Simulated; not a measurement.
# EuV: a trial structure relaxed, part 4 of 4

The task: take a trial cell of EuV to zero force and stress.

DFT PBE, scalar-relativistic, plane waves, PAW. Earlier steps stand in the parts before.

## (5) Variant: xc r2scan

Contents of input.yaml:

```yaml
crystal:
  lattice:
    - [0.0, 3.0539624489, 3.0539624489]
    - [3.0539624489, 0.0, 3.0539624489]
    - [3.0539624489, 3.0539624489, 0.0]
  atoms:
    - { symbol: Eu, position: [0.5, 0.5, 0.5], spin: 7.45 }
    - { symbol: V, position: [0.0, 0.0, 0.0], spin: 3.0 }
basis:
  ecutwfc: 420
kpoints:
  mp_grid: { grid: [16, 16, 16] }
hamiltonian:
  xc: r2scan
scf:
  occupations: { method: gaussian, width: 0.1 }
output:
  forces: true
  eigenvalues: true
  stress: true
magnetization:
  spin_polarized: true
```

Run with:

```sh
$ dft run input.yaml --threads 1 --pin off --max-ram 2560MiB --backend cpu --events-out ev --progress --plain --runs-dir out
```

Standard output:

```text
Warning: basis.ecutwfc = 420 eV is below the records' recommended 500 eV, and the density's cutoff is lower with it unless basis.ecutrho_ratio is high enough to keep the records' density cutoff: compare with a run at a higher cutoff
Warning: where an SCF of this run starts from atoms to list the orders of its open shells, Eu (site 0, from 0) starts with 6.32 μB on its 4f shell and 0.68 μB on its 5d shell, in the place of the 7.45 μB that the deck gives it: its open shells can hold no more by Hund's first rule. To start from spheres of the given moment, type scf.initial_density.shell_occupations: []
Warning: RAYON_NUM_THREADS=1 ignored (pool sized by the plan → 1); use --threads N
Engine: dft, aarch64-unknown-linux-gnu
Pseudopotentials: kind: paw
Pseudopotential: Eu, paw, valence charge 17, recommended cutoff 500 eV (meta_gga), Eu.paw
Pseudopotential: V, paw, valence charge 13, recommended cutoff 500 eV (meta_gga), V.paw
Functional definition: r2SCAN
  parameter k0 = 0.174
  parameter k1 = 0.065
  parameter a1 = 4.9479
  exchange = r2scan_x(k0 = k0, k1 = k1, a1 = a1)
  correlation = r2scan_c
Crystal: 2 atoms, lattice volume = 56.967 Å³
Basis set: ecut = 420 eV, 1139 PW (Γ), exchange–correlation on 120×120×120 points (64 copies of the dense FFT grid, shifted against one another)
Bands: 25, of which v1, the nominal top of the filled ones, is band 15 counted from 1 (14 counted from 0)
Symmetry: 48 space group operations
Space group: Fm-3m (ITA 225), of the structure as read, at distance tolerance 3.8e-5 Å
Magnetic group: BNS 225.116 (UNI 1618), of the structure as read, at distance tolerance 3.8e-5 Å
k-points: 145 of 4096
Non-local potential: Eu, projectors of the file, l = 0: 3, l = 1: 2, l = 2: 2, l = 3: 3
Non-local potential: V, projectors of the file, l = 0: 3, l = 1: 2, l = 2: 3, l = 3: 1
PAW form: soft (Blöchl's): semilocal exchange-correlation on the pseudo side does not see the compensation charge
PAW frozen core: Eu, regenerated for the run's functional (the file was generated under x = pbe(κ = 0.804, μ = 0.2195149727645171), c = pbe(β = 0.06672455060314922))
PAW frozen core: V, regenerated for the run's functional (the file was generated under x = pbe(κ = 0.804, μ = 0.2195149727645171), c = pbe(β = 0.06672455060314922))
PAW one-centre angular grid: Eu, 2702 points (default); XC on 160 Gauss nodes
PAW one-centre angular grid: V, 590 points (default); XC on 160 Gauss nodes
Initial density: superposition of atomic densities (chi_scale 0.1, normalization cell)
Starting moments: Σ|m| = 10.45 μB on 2 of 2 sites
Initial wavefunctions: pseudopotential atomic-orbital guess
Functional: x = r2scan, c = r2scan; τ floored in thin density (d = 2e-4 eV/Å³)
iter 1 solved again at ethr=3.79e-4 eV; its pass at ethr=3.10e-3 eV (dr2=1.14e-1 eV) is discarded
SCF iter   1: F=—  HF=-11693.767291 eV  |F-HF|=—  |Δ(HF+E_count)|=         —  Δρ=3.36e-2 (↑3.36e-2 ↓2.03e-2)  dr2=1.12e-1  dr2_τ=5.64e-3  dr2_m=3.65e-1  M=10.345 μB ∫|m|=10.345 μB  β_m=1.00  ethr=3.79e-4  ⟨swp⟩=2.3  Hψ=39990  notcnv=0
Mixer restart at iter 1: flushing history
preconditioner: auto → Kerker (q_TF=auto, 2.452 Å⁻¹)  [metal: Δε(μ)=0.001 eV  Ē_g=10.414 eV  σ=0.100 eV  W_gap=0.01  n_scr=14 (ndim 8)  ℏωp=22.0 eV  f_vac=0.000  D(μ)=7.39/eV (n_scr^D=112)]
spin=Collinear: Kerker preconditioning applied to the charge; magnetization (m = ρ↑ − ρ↓) channel mixes plain (no charge-response kernel on spin).
SCF iter   2: F=—  HF=-11694.936045 eV  |F-HF|=—  |Δ(HF+E_count)|=         —  Δρ=2.74e-2 (↑2.74e-2 ↓8.32e-3)  dr2=2.60e-1  dr2_τ=8.78e-3  dr2_m=1.38e-1  M=9.961 μB ∫|m|=9.985 μB  β_m=1.00  ethr=3.72e-4  ⟨swp⟩=3.0  Hψ=18973  notcnv=0  defer=180
Mixer restart at iter 2: flushing history
SCF iter   3: F=—  HF=-11694.861254 eV  |F-HF|=—  |Δ(HF+E_count)|=   7.48e-2  Δρ=4.93e-2 (↑4.93e-2 ↓7.14e-3)  dr2=1.33e0  dr2_τ=2.80e-2  dr2_m=3.91e-1  M=10.425 μB ∫|m|=10.479 μB  β_m=1.00  ethr=1.67e-4  ⟨swp⟩=3.2  Hψ=18336  notcnv=0  defer=180
SCF iter   4: F=—  HF=-11694.883119 eV  |F-HF|=—  |Δ(HF+E_count)|=   2.19e-2  Δρ=1.65e-2 (↑1.65e-2 ↓1.24e-2)  dr2=6.27e-1  dr2_τ=1.97e-3  dr2_m=8.05e-3  M=10.590 μB ∫|m|=10.646 μB  β_m=1.00  ethr=1.67e-4  ⟨swp⟩=2.8  Hψ=17758  notcnv=0  defer=180  κ⁻¹=1.0e0(r=1)
SCF iter   5: F=—  HF=-11694.998722 eV  |F-HF|=—  |Δ(HF+E_count)|=   1.16e-1  Δρ=9.49e-3 (↑5.28e-3 ↓9.49e-3)  dr2=1.21e-1  dr2_τ=1.26e-3  dr2_m=1.23e-2  M=10.670 μB ∫|m|=10.728 μB  β_m=1.00  ethr=1.67e-4  ⟨swp⟩=2.5  Hψ=14827  notcnv=0  defer=180  κ⁻¹=1.3e-1(r=2)
SCF iter   6: F=—  HF=-11695.071384 eV  |F-HF|=—  |Δ(HF+E_count)|=   7.27e-2  Δρ=3.59e-3 (↑3.53e-3 ↓3.59e-3)  dr2=2.17e-2  dr2_τ=4.42e-4  dr2_m=1.59e-4  M=10.677 μB ∫|m|=10.739 μB  β_m=1.00  ethr=1.67e-4  ⟨swp⟩=2.0  Hψ=15389  notcnv=0  defer=180  κ⁻¹=7.1e-3(r=3)
SCF iter   7: F=—  HF=-11695.084409 eV  |F-HF|=—  |Δ(HF+E_count)|=   1.30e-2  Δρ=2.65e-3 (↑2.65e-3 ↓2.34e-3)  dr2=1.15e-2  dr2_τ=1.95e-4  dr2_m=9.13e-5  M=10.677 μB ∫|m|=10.743 μB  β_m=1.00  ethr=7.22e-5  ⟨swp⟩=2.0  Hψ=11676  notcnv=0  defer=180  κ⁻¹=2.0e-3(r=4)
SCF iter   8: F=—  HF=-11695.104441 eV  |F-HF|=—  |Δ(HF+E_count)|=   2.00e-2  Δρ=1.62e-3 (↑1.62e-3 ↓1.06e-3)  dr2=5.56e-3  dr2_τ=3.33e-5  dr2_m=5.78e-5  M=10.666 μB ∫|m|=10.735 μB  β_m=1.00  ethr=3.82e-5  ⟨swp⟩=2.5  Hψ=14181  notcnv=0  defer=180  κ⁻¹=1.7e-4(r=5)
SCF iter   9: F=—  HF=-11695.109360 eV  |F-HF|=—  |Δ(HF+E_count)|=   4.92e-3  Δρ=9.59e-4 (↑9.59e-4 ↓9.25e-4)  dr2=2.60e-3  dr2_τ=1.73e-5  dr2_m=1.28e-5  M=10.654 μB ∫|m|=10.722 μB  β_m=1.00  ethr=1.85e-5  ⟨swp⟩=2.0  Hψ=12995  notcnv=0  defer=180  κ⁻¹=1.0e-4(r=6)
SCF iter  10: F=—  HF=-11695.109547 eV  |F-HF|=—  |Δ(HF+E_count)|=   1.86e-4  Δρ=1.05e-3 (↑1.05e-3 ↓3.56e-4)  dr2=8.47e-4  dr2_τ=1.99e-5  dr2_m=1.24e-4  M=10.657 μB ∫|m|=10.724 μB  β_m=1.00  ethr=8.68e-6  ⟨swp⟩=2.1  Hψ=14063  notcnv=0  defer=180  κ⁻¹=1.8e-5(r=7)
SCF iter  11: F=—  HF=-11695.111249 eV  |F-HF|=—  |Δ(HF+E_count)|=   1.70e-3  Δρ=9.05e-4 (↑9.05e-4 ↓2.94e-4)  dr2=5.99e-4  dr2_τ=1.10e-5  dr2_m=1.11e-4  M=10.682 μB ∫|m|=10.749 μB  β_m=1.00  ethr=2.82e-6  ⟨swp⟩=2.3  Hψ=11087  notcnv=0  defer=180  κ⁻¹=9.7e-6(r=8)
SCF iter  12: F=—  HF=-11695.111901 eV  |F-HF|=—  |Δ(HF+E_count)|=   6.52e-4  Δρ=3.68e-4 (↑3.68e-4 ↓2.12e-4)  dr2=1.17e-4  dr2_τ=1.50e-6  dr2_m=1.58e-5  M=10.717 μB ∫|m|=10.780 μB  β_m=1.00  ethr=2.00e-6  ⟨swp⟩=2.0  Hψ=11352  notcnv=0  defer=180  κ⁻¹=1.4e-5(r=8)
SCF iter  13: F=—  HF=-11695.112045 eV  |F-HF|=—  |Δ(HF+E_count)|=   1.44e-4  Δρ=2.05e-4 (↑2.05e-4 ↓1.24e-4)  dr2=5.11e-5  dr2_τ=3.98e-7  dr2_m=2.43e-6  M=10.738 μB ∫|m|=10.798 μB  β_m=1.00  ethr=3.89e-7  ⟨swp⟩=2.0  Hψ=11731  notcnv=0  defer=180  κ⁻¹=5.5e-5(r=8)
SCF iter  14: F=—  HF=-11695.112094 eV  |F-HF|=—  |Δ(HF+E_count)|=   4.97e-5  Δρ=8.53e-5 (↑8.53e-5 ↓5.64e-5)  dr2=5.33e-6  dr2_τ=1.21e-7  dr2_m=1.80e-6  M=10.747 μB ∫|m|=10.804 μB  β_m=1.00  ethr=1.70e-7  ⟨swp⟩=2.0  Hψ=11735  notcnv=0  defer=180  κ⁻¹=7.7e-5(r=8)
SCF iter  15: F=—  HF=-11700.503144 eV  |F-HF|=—  |Δ(HF+E_count)|=         —  Δρ=1.92e-1 (↑1.92e-1 ↓1.80e-1)  dr2=1.24e-1  dr2_τ=6.82e-1  dr2_m=1.81e1  M=4.839 μB ∫|m|=8.561 μB  β_m=1.00  ethr=1.78e-8  ⟨swp⟩=2.4  Hψ=11922  notcnv=0  defer=180
Mixer restart at iter 15: flushing history
SCF iter  16: F=—  HF=-11694.586790 eV  |F-HF|=—  |Δ(HF+E_count)|=    5.92e0  Δρ=3.62e-2 (↑1.82e-2 ↓3.62e-2)  dr2=2.21e-1  dr2_τ=1.66e-2  dr2_m=3.69e-1  M=4.058 μB ∫|m|=9.389 μB  β_m=1.00  ethr=1.67e-4  ⟨swp⟩=4.0  Hψ=22474  notcnv=0  defer=240
SCF iter  17: F=—  HF=-11694.716912 eV  |F-HF|=—  |Δ(HF+E_count)|=   1.30e-1  Δρ=1.23e-2 (↑5.22e-3 ↓1.23e-2)  dr2=1.00e-1  dr2_τ=1.93e-3  dr2_m=2.42e-2  M=3.777 μB ∫|m|=9.712 μB  β_m=1.00  ethr=1.67e-4  ⟨swp⟩=2.1  Hψ=16237  notcnv=0  defer=615  κ⁻¹=1.0e0(r=1)
SCF iter  18: F=—  HF=-11694.774876 eV  |F-HF|=—  |Δ(HF+E_count)|=   5.80e-2  Δρ=3.62e-3 (↑3.62e-3 ↓3.36e-3)  dr2=3.37e-2  dr2_τ=1.31e-4  dr2_m=8.86e-4  M=3.596 μB ∫|m|=9.921 μB  β_m=1.00  ethr=1.67e-4  ⟨swp⟩=2.2  Hψ=13831  notcnv=0  defer=615  κ⁻¹=3.9e-2(r=2)
SCF iter  19: F=—  HF=-11694.812806 eV  |F-HF|=—  |Δ(HF+E_count)|=   3.79e-2  Δρ=2.02e-3 (↑2.02e-3 ↓1.92e-3)  dr2=3.38e-3  dr2_τ=1.26e-4  dr2_m=8.37e-4  M=3.501 μB ∫|m|=10.026 μB  β_m=1.00  ethr=1.12e-4  ⟨swp⟩=2.1  Hψ=14070  notcnv=0  defer=615  κ⁻¹=4.4e-3(r=3)
SCF iter  20: F=—  HF=-11694.822312 eV  |F-HF|=—  |Δ(HF+E_count)|=         —  Δρ=9.91e-4 (↑9.91e-4 ↓8.86e-4)  dr2=8.49e-4  dr2_τ=3.25e-5  dr2_m=2.04e-5  M=3.542 μB ∫|m|=9.981 μB  ethr=1.13e-5  ⟨swp⟩=2.0  Hψ=13467  notcnv=0  defer=590
Mixer restart at iter 20: flushing history
SCF iter  21: F=—  HF=-11695.112104 eV  |F-HF|=—  |Δ(HF+E_count)|=         —  Δρ=1.01e-4 (↑1.01e-4 ↓5.00e-5)  dr2=1.21e-5  dr2_τ=1.21e-7  dr2_m=1.12e-6  M=10.741 μB ∫|m|=10.800 μB  β_m=1.00  ethr=1.78e-8  ⟨swp⟩=3.3  Hψ=16953  notcnv=0  defer=164
SCF iter  22: F=—  HF=-11695.112123 eV  |F-HF|=—  |Δ(HF+E_count)|=   1.96e-5  Δρ=7.06e-5 (↑4.09e-5 ↓7.06e-5)  dr2=5.41e-6  dr2_τ=5.84e-8  dr2_m=8.11e-7  M=10.738 μB ∫|m|=10.798 μB  β_m=1.00  ethr=1.78e-8  ⟨swp⟩=2.1  Hψ=11162  notcnv=0  defer=164  κ⁻¹=1.0e0(r=1)
SCF iter  23: F=—  HF=-11695.112143 eV  |F-HF|=—  |Δ(HF+E_count)|=   1.93e-5  Δρ=4.49e-5 (↑2.96e-5 ↓4.49e-5)  dr2=2.96e-6  dr2_τ=2.35e-8  dr2_m=3.36e-7  M=10.733 μB ∫|m|=10.794 μB  β_m=1.00  ethr=1.78e-8  ⟨swp⟩=2.0  Hψ=11135  notcnv=0  defer=164  κ⁻¹=1.9e-1(r=2)
SCF iter  24: F=—  HF=-11695.112148 eV  |F-HF|=—  |Δ(HF+E_count)|=   5.40e-6  Δρ=2.41e-5 (↑2.41e-5 ↓1.71e-5)  dr2=7.59e-7  dr2_τ=1.24e-8  dr2_m=7.21e-8  M=10.726 μB ∫|m|=10.788 μB  β_m=1.00  ethr=9.88e-9  ⟨swp⟩=2.0  Hψ=11675  notcnv=0  defer=164  κ⁻¹=1.2e-2(r=3)
SCF iter  25: F=—  HF=-11695.112149 eV  |F-HF|=—  |Δ(HF+E_count)|=   1.10e-6  Δρ=2.64e-5 (↑2.64e-5 ↓1.39e-5)  dr2=4.74e-7  dr2_τ=8.37e-9  dr2_m=1.40e-7  M=10.728 μB ∫|m|=10.789 μB  β_m=1.00  ethr=2.53e-9  ⟨swp⟩=2.0  Hψ=11650  notcnv=0  defer=164  κ⁻¹=4.7e-3(r=4)
SCF iter  26: F=—  HF=-11695.112148 eV  |F-HF|=—  |Δ(HF+E_count)|=   1.31e-6  Δρ=1.64e-5 (↑1.64e-5 ↓1.49e-5)  dr2=1.70e-7  dr2_τ=4.42e-9  dr2_m=9.17e-8  M=10.728 μB ∫|m|=10.790 μB  β_m=1.00  ethr=1.58e-9  ⟨swp⟩=2.0  Hψ=11524  notcnv=0  defer=164  κ⁻¹=1.9e-3(r=5)
SCF iter  27: F=—  HF=-11695.112149 eV  |F-HF|=—  |Δ(HF+E_count)|=   1.26e-6  Δρ=1.01e-5 (↑9.69e-6 ↓1.01e-5)  dr2=1.56e-7  dr2_τ=2.31e-9  dr2_m=1.24e-8  M=10.726 μB ∫|m|=10.788 μB  β_m=1.00  ethr=5.65e-10  ⟨swp⟩=2.2  Hψ=11842  notcnv=0  defer=164  κ⁻¹=2.4e-4(r=6)
SCF iter  28: F=—  HF=-11695.112149 eV  |F-HF|=—  |Δ(HF+E_count)|=   2.26e-7  Δρ=5.55e-6 (↑5.23e-6 ↓5.55e-6)  dr2=7.39e-8  dr2_τ=8.22e-10  dr2_m=3.04e-9  M=10.724 μB ∫|m|=10.786 μB  β_m=1.00  ethr=5.19e-10  ⟨swp⟩=2.0  Hψ=11679  notcnv=0  defer=164  κ⁻¹=1.8e-4(r=7)
SCF iter  29: F=—  HF=-11695.112149 eV  |F-HF|=—  |Δ(HF+E_count)|=   2.07e-8  Δρ=5.73e-6 (↑5.73e-6 ↓1.43e-6)  dr2=2.12e-8  dr2_τ=3.63e-10  dr2_m=4.26e-9  M=10.724 μB ∫|m|=10.786 μB  β_m=1.00  ethr=2.46e-10  ⟨swp⟩=2.5  Hψ=10976  notcnv=0  defer=164  κ⁻¹=7.3e-5(r=8)
SCF iter  30: F=—  HF=-11695.112149 eV  |F-HF|=—  |Δ(HF+E_count)|=   5.58e-8  Δρ=7.40e-6 (↑7.40e-6 ↓1.40e-6)  dr2=4.07e-8  dr2_τ=5.27e-10  dr2_m=7.57e-9  M=10.724 μB ∫|m|=10.787 μB  β_m=1.00  ethr=7.06e-11  ⟨swp⟩=2.0  Hψ=10495  notcnv=0  defer=164  κ⁻¹=4.4e-5(r=8)
SCF iter  31: F=-11695.112149 eV  HF=-11695.112149 eV  |F-HF|=2.56e-9  |Δ(HF+E_count)|=   2.04e-8  Δρ=5.38e-6 (↑5.38e-6 ↓1.09e-6)  dr2=2.30e-8  dr2_τ=1.72e-10  dr2_m=2.85e-9  M=10.725 μB ∫|m|=10.787 μB  ethr=7.06e-11  ⟨swp⟩=5.2  Hψ=26832  notcnv=0
SCF 1 converged in 31 iterations: F = -11695.112149 eV  dr2 = 2.30e-8
this state was not tested for a lower state beside it, because the mixer in use, unlike msr1, does not test its closes by its own steps (another_mixer; see scf.mixing.algorithm and scf.lower_state_search)
SCF converged after 31 iterations
Magnetization: 10.7247 μB (20.3623 up, 9.6377 down)
Absolute magnetization: 10.7868 μB (∫|ρ↑−ρ↓|, with the PAW one-centre terms)
Spin contamination: 0.0860 ħ² per cell (⟨S²⟩ above its minimum at these occupations)
Per-site moments (μB) at R_I (Å): [(6.873370209007776, 1.25975951017125), (3.114525237683769, 1.25975951017125)]
Free energy (F): -11695.112149 eV
Harris-Foulkes:  -11695.112149 eV  (|F-HF|=2.56e-9)
Internal energy: -11695.079928 eV  (E = F + TS)
E sigma→0 (E₀):  -11695.096039 eV
Entropy (-TS):   -0.032222 eV (-16.111 meV/atom)
Fermi energy:    10.250276 eV
--- Per-component energies (eV) ---
  E_band       = -267.137990
  E_kinetic    = 690.452883
  E_local      = -3311.354694  (includes V_loc(G=0)·N_el)
  E_nonlocal   = 425.518028
  E_hartree    = 1368.777090
  E_xc         = -296.688136
  E_vxc        = -409.515677  (∫ρ·V_xc dr)
  E_paw        = -7528.778394  (= ΣΔE_a)
  E_vpaw       = -426.076495  (= ΣTr[D̂ρ^β])
  E_aug_tail   = 0.000277  (compensation charges beyond the density's cutoff)
  E_vtau       = 26.292800  (kinetic-family band-sum trace: ∫τ·v_τ [+ j·A + Jᵃ·Aᵃ] dr)
  E_ewald      = -3043.021945
  E_core_change = 0.014963  (= ΣΔE_core)
  E_smearing   = -0.032222  (= −TS)
  E_closure    = -0.000000  (closes the sum)
  Σ components = -11695.112149   (vs F -11695.112149, Δ=0.00e0)
--- Forces (eV/Å), atoms counted from 1 ---
  atom   1  Eu     0.00000000    -0.00000000     0.00000000
  atom   2  V     -0.00000000    -0.00000000    -0.00000000
  max |Σ_I F_I| component: 5.98e-29 eV/Å
--- Stress (GPa, compression-positive) ---
        1.242787       0.000000       0.000000
        0.000000       1.242787      -0.000000
       -0.000000       0.000000       1.242787
  P = ⅓ Tr σ = 1.2428 GPa (12.428 kbar)
--- Band table (eV; the first three rows and the last of 290) ---
  k-point 0 ↑: bands = ["-57.2403", "-32.3860", "-30.0492", "-30.0492", "-30.0492", "-10.4714", "-10.4714", "-10.4714", "5.0350", "8.2844", "8.2844", "8.9045", "8.9045", "8.9045", "9.5575", "9.5708", "9.5708", "9.5708", "9.7907", "9.7907", "9.7907", "14.1876", "14.1876", "14.1876", "15.4336"]
  k-point 1 ↑: bands = ["-57.2403", "-32.3859", "-30.0492", "-30.0492", "-30.0490", "-10.4792", "-10.4730", "-10.4730", "5.1043", "8.3093", "8.3093", "8.8944", "8.9264", "8.9264", "9.5647", "9.5713", "9.5743", "9.5743", "9.7909", "9.7981", "9.7981", "14.0422", "14.1533", "14.1533", "15.1811"]
  k-point 2 ↑: bands = ["-57.2403", "-32.3859", "-30.0493", "-30.0493", "-30.0483", "-10.5013", "-10.4777", "-10.4777", "5.3089", "8.3819", "8.3819", "8.8699", "8.9879", "8.9879", "9.5630", "9.5858", "9.5858", "9.5908", "9.7914", "9.8215", "9.8215", "13.6555", "13.9741", "13.9741", "14.7678"]
  k-point 144 ↓: bands = ["-53.7493", "-28.6976", "-26.5214", "-26.5214", "-26.5145", "-7.8953", "-7.8953", "-7.8370", "10.1695", "10.1695", "10.8405", "12.0833", "13.3216", "13.3696", "13.3741", "14.0070", "14.0070", "15.8778", "15.8778", "16.0370", "16.0370", "16.1269", "16.1346", "16.1542", "16.9510"]
```

It took 3.4 min on 1 thread of Arm Neoverse N1, shared host; peak memory 0.78 GiB.

| run | ending | energy change | pressure (GPa) | gap (eV) | abs. moment (μB) | force (eV/Å) | cycles | time |
| --- | --- | --- | --- | --- | --- | --- | --- | --- |
| step 4 | converged | - | 0.0 | 0.00 | 10.17 | 0.00 | - | 3 min |
| variant | converged | not comparable | 1.2 | 0.00 | 10.79 | 0.00 | 31 | 3.4 min |

A change of functional puts the total energy on another scale; the pressure goes from 0.0 to 1.2 GPa and the absolute moment goes from 10.17 to 10.79 μB. The cutoff is under what these potentials recommend, as the log warns, so basis error is mixed in.

## (6) Summary of results

What follows sums up all 4 parts. Changes of volume or cell count from the first structure of part 1.

| quantity | value |
| --- | --- |
| symmetry at the end (tolerance 0.05 Å) | space group Fm-3m (No. 225) |
| conventional cell | a = 6.108 Å, b = 6.108 Å, c = 6.108 Å, α = 90.00°, β = 90.00°, γ = 90.00° |
| volume | 28.48 Å³/atom |
| energy over the elements | +1.24 eV/atom |
| gap on the mesh | none (metal) |
| total moment | 10.14 μB/cell |

What this shows: The space group Fm-3m (No. 225) is kept, and the volume per atom grows by 10.5 % from the first guess. With a positive formation energy it can't be a ground state. No finished test with a distortion of lower symmetry is shown, so the end may be a saddle point. Spin-orbit coupling is left out for Eu. The open f shell has no Hubbard U here, which places its levels poorly. Other magnetic orders were not searched.
